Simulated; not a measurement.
# TePb (Fm-3m): dielectric-dependent hybrid calculation in Python

Aim: a dielectric-dependent hybrid calculation, for TePb (Fm-3m), run from a script.

All numbers are computed with an electronic-structure code, driven from Python. The levels of theory stand in the script.

## (1) The system

It takes space group Fm-3m (No. 225, cubic). Conventional cell: a = 6.462 Å, b = 6.462 Å, c = 6.462 Å, α = 90.00°, β = 90.00°, γ = 90.00°. Around Te (site symmetry m-3m) lie 6 Pb at 3.23 Å. Pb (site symmetry m-3m) has 6 Te at 3.23 Å as nearest neighbours.

No structure file is read: the coordinates are typed or built in the script.

## (2) Script

Input file ddh.py:

```python
"""A hybrid whose exact exchange is one over the dielectric constant of TePb."""

import dft as az
import numpy as np


def count_gap(report):
    # lowest empty less highest filled band, counting bands; zero where they overlap
    return max(report.get("gap_by_band_count_ev") or 0.0, 0.0)

xtal = (
    az.Lattice.of((0.0, 3.231, 3.231), (3.231, 0.0, 3.231), (3.231, 3.231, 0.0))
    .atom("Te", (0.5, 0.5, 0.5))
    .atom("Pb", (0.0, 0.0, 0.0))
)

setup = (
    xtal.calculation()
    .basis(35 * az.Ry)
    .kpoints(4, 4, 4)
    .occupations("fixed")
    .band_table()
)
semilocal = setup.functional("pbe").run(threads=1, pin="off").report
hybrid = setup.functional(exchange="pbe", correlation="pbe", exact_fraction="inverse_dielectric").run(threads=1, pin="off").report
alpha = hybrid["hybrid"]["exact_exchange_fraction"]
print(f"fraction of exact exchange {alpha:.4f}, so eps_inf = {1 / alpha:.2f}")
print(f"gap by band count: {count_gap(semilocal):.3f} eV semilocal, {count_gap(hybrid):.3f} eV hybrid")
```

## (3) What the engine is handed

The engine receives this input (first run):

```yaml
crystal:
  lattice:
    - [0.0, 3.231, 3.231]
    - [3.231, 0.0, 3.231]
    - [3.231, 3.231, 0.0]
  atoms:
    - { symbol: Te, position: [0.5, 0.5, 0.5] }
    - { symbol: Pb, position: [0.0, 0.0, 0.0] }
basis:
  ecutwfc: 476.19925930478996
kpoints:
  mp_grid:
    grid: [4, 4, 4]
hamiltonian:
  xc: pbe
scf:
  occupations:
    method: fixed
output:
  eigenvalues: true
```

## (4) Launch

On the command line:

```sh
$ python ddh.py
```

The program printed:

```text
fraction of exact exchange 0.0350, so eps_inf = 28.61
gap by band count: 0.730 eV semilocal, 0.859 eV hybrid
```

Wall time 1.7 min (1 thread of Arm Neoverse V1, shared host); peak memory 1.3 GiB.

## (5) Inputs of later runs

The engine's inputs for the other runs:

Run 2, against run 1:

```diff
@@ -15 +15,5 @@
-  xc: pbe
+  xc:
+    exchange: pbe
+    correlation: pbe
+    exx:
+      coeff: inverse_dielectric
```

## (6) The runs side by side

One row for each of the 2 runs:

```tsv
run	functional	hamiltonian.xc.exchange	hamiltonian.xc.correlation	energy (eV/atom)	gap on the mesh (eV)	SCF cycles	CPU time (s)
1	pbe	not set	not set	-9443.5791	0.73	6	0.99
2	not set	pbe	pbe	-9443.8706	0.86	9	99
```

Totals under unlike functionals or potentials can't be compared directly.

## (7) Summary of results

| quantity | value |
| --- | --- |
| runs compared | 2 |
| gap on the mesh | 0.73 (pbe) to 0.86 eV (the functional composed in the script) |

The fraction is 0.0350, one over a mean dielectric constant (a third of the trace) of 28.61. It opens the gap from 0.730 to 0.859 eV, by 0.13 eV. Notes:
- Energy and stress may still move on a finer k-point mesh.
- Gaps and levels are Kohn-Sham values on a finite set of k-points, without spin-orbit coupling.
- The gaps are those of a coarse mesh; the run finds the dielectric constant of the semilocal functional on meshes of its own.
